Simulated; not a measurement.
# Ionisation energy and size from Tb to Lu

How do ionisation energy and radius run along this set of elements? Each needs two runs, the species and its ion; the difference of their energies is the Δ-SCF value.

Method: Dirac Kohn-Sham, PBEsol, spin-unpolarised, spherical densities, point nucleus; open shells fill j = l - 1/2 first. Code: a radial shooting solver on a logarithmic mesh, Libxc functionals.

**1. Starting point**

* species: Tb, Dy, Ho, Er, Tm, Yb, Lu
* runs: 14, each species and its next ion

**2. Tb, [Xe] 4f9 6s2**

The run's settings:

```text
Z 65
configuration [Xe] 4f9 6s2
relativity Dirac
functional pbe_sol,pbe_sol
spin unpolarised
j_filling energy
nucleus point
c 137.035999084
```

Launch:

```sh
$ python run_ks.py task.json out
```

All runs below come from this command, one after another.

**3. Tb⁺, [Xe] 4f9 6s1**

Input: that of step 2 with these lines changed.

```diff
@@ -1,3 +1,3 @@
 Z 65
-configuration [Xe] 4f9 6s2
+configuration [Xe] 4f9 6s1
 relativity Dirac
```

**4. Dy, [Xe] 4f10 6s2**

Input: that of step 3 with these lines changed.

```diff
@@ -1,3 +1,3 @@
-Z 65
-configuration [Xe] 4f9 6s1
+Z 66
+configuration [Xe] 4f10 6s2
 relativity Dirac
```

**5. Dy⁺, [Xe] 4f10 6s1**

Input: that of step 4 with these lines changed.

```diff
@@ -1,3 +1,3 @@
 Z 66
-configuration [Xe] 4f10 6s2
+configuration [Xe] 4f10 6s1
 relativity Dirac
```

**6. Ho, [Xe] 4f11 6s2**

Input: that of step 5 with these lines changed.

```diff
@@ -1,3 +1,3 @@
-Z 66
-configuration [Xe] 4f10 6s1
+Z 67
+configuration [Xe] 4f11 6s2
 relativity Dirac
```

**7. Ho⁺, [Xe] 4f11 6s1**

Input: that of step 6 with these lines changed.

```diff
@@ -1,3 +1,3 @@
 Z 67
-configuration [Xe] 4f11 6s2
+configuration [Xe] 4f11 6s1
 relativity Dirac
```

**8. Er, [Xe] 4f12 6s2**

Input: that of step 7 with these lines changed.

```diff
@@ -1,3 +1,3 @@
-Z 67
-configuration [Xe] 4f11 6s1
+Z 68
+configuration [Xe] 4f12 6s2
 relativity Dirac
```

**9. Er⁺, [Xe] 4f12 6s1**

Input: that of step 8 with these lines changed.

```diff
@@ -1,3 +1,3 @@
 Z 68
-configuration [Xe] 4f12 6s2
+configuration [Xe] 4f12 6s1
 relativity Dirac
```

**10. Tm, [Xe] 4f13 6s2**

Input: that of step 9 with these lines changed.

```diff
@@ -1,3 +1,3 @@
-Z 68
-configuration [Xe] 4f12 6s1
+Z 69
+configuration [Xe] 4f13 6s2
 relativity Dirac
```

**11. Tm⁺, [Xe] 4f13 6s1**

Input: that of step 10 with these lines changed.

```diff
@@ -1,3 +1,3 @@
 Z 69
-configuration [Xe] 4f13 6s2
+configuration [Xe] 4f13 6s1
 relativity Dirac
```

**12. Yb, [Xe] 4f14 6s2**

Input: that of step 11 with these lines changed.

```diff
@@ -1,3 +1,3 @@
-Z 69
-configuration [Xe] 4f13 6s1
+Z 70
+configuration [Xe] 4f14 6s2
 relativity Dirac
```

**13. Yb⁺, [Xe] 4f14 6s1**

Input: that of step 12 with these lines changed.

```diff
@@ -1,3 +1,3 @@
 Z 70
-configuration [Xe] 4f14 6s2
+configuration [Xe] 4f14 6s1
 relativity Dirac
```

**14. Lu, [Xe] 4f14 5d1 6s2**

Input: that of step 13 with these lines changed.

```diff
@@ -1,3 +1,3 @@
-Z 70
-configuration [Xe] 4f14 6s1
+Z 71
+configuration [Xe] 4f14 5d1 6s2
 relativity Dirac
```

**15. Lu⁺, [Xe] 4f14 6s2**

Input: that of step 14 with these lines changed.

```diff
@@ -1,3 +1,3 @@
 Z 71
-configuration [Xe] 4f14 5d1 6s2
+configuration [Xe] 4f14 6s2
 relativity Dirac
```

Before running it: what results should come out? Wanted: for each run, species; configuration; Δ-SCF; NIST; −ε(HOMO); its level; widest level; its <r>.

**Answer**, as computed:

| species | configuration | Δ-SCF (eV) | NIST (eV) | −ε(HOMO) (eV) | its level | widest level | its <r> (bohr) |
| --- | --- | --- | --- | --- | --- | --- | --- |
| Tb | [Xe] 4f9 6s2 | 6.178 | 5.864 (exp.) | 2.588 | 4f7/2 | 6s1/2 | 4.15 |
| Dy | [Xe] 4f10 6s2 | 6.251 | 5.939 (exp.) | 2.652 | 4f7/2 | 6s1/2 | 4.10 |
| Ho | [Xe] 4f11 6s2 | 6.325 | 6.022 (exp.) | 2.670 | 4f7/2 | 6s1/2 | 4.05 |
| Er | [Xe] 4f12 6s2 | 6.399 | 6.108 (exp.) | 2.646 | 4f7/2 | 6s1/2 | 4.00 |
| Tm | [Xe] 4f13 6s2 | 6.475 | 6.184 (exp.) | 2.585 | 4f7/2 | 6s1/2 | 3.95 |
| Yb | [Xe] 4f14 6s2 | 6.551 | 6.254 (exp.) | 2.490 | 4f7/2 | 6s1/2 | 3.91 |
| Lu | [Xe] 4f14 5d1 6s2 | 5.487 | 5.426 (exp.) | 1.887 | 5d3/2 | 6s1/2 | 3.64 |

Reference values: NIST Atomic Spectra Database (exp. measured, semi-emp. semi-empirical, theory a theoretical value adopted there). By these runs, which need not match the measured order, Yb holds its electron most tightly (6.551 eV) and Lu least (5.487 eV); the widest outer orbital is the 6s1/2 of Tb. Against the measured or semi-empirical entries the Δ-SCF values err by +4.4 % on average (signed), at worst +5.4 % (Tb). For Tb, Dy, Ho, Er, Tm, Yb, Lu the highest level isn't the widest one, so −ε(HOMO) and <r> belong to different orbitals, and Δ-SCF follows the ion's typed configuration. Spin polarisation and multiplet splitting are left out, so open shells lie too high by an amount that depends on their filling.

**Sources of the measured values.**

NIST Atomic Spectra Database reports: ionisation energy of Tb 5.8638 ± 0.0006 eV; ionisation energy of Dy 5.93906 eV; ionisation energy of Ho 6.0215 eV; ionisation energy of Er 6.1077 ± 0.001 eV; ionisation energy of Tm 6.1844 eV; ionisation energy of Yb 6.25416 eV; ionisation energy of Lu 5.42587 eV.

Run times: 14 timed runs behind this needed 0.24 to 0.54 s of wall time each (median 0.26 s), on one thread (processor not recorded).
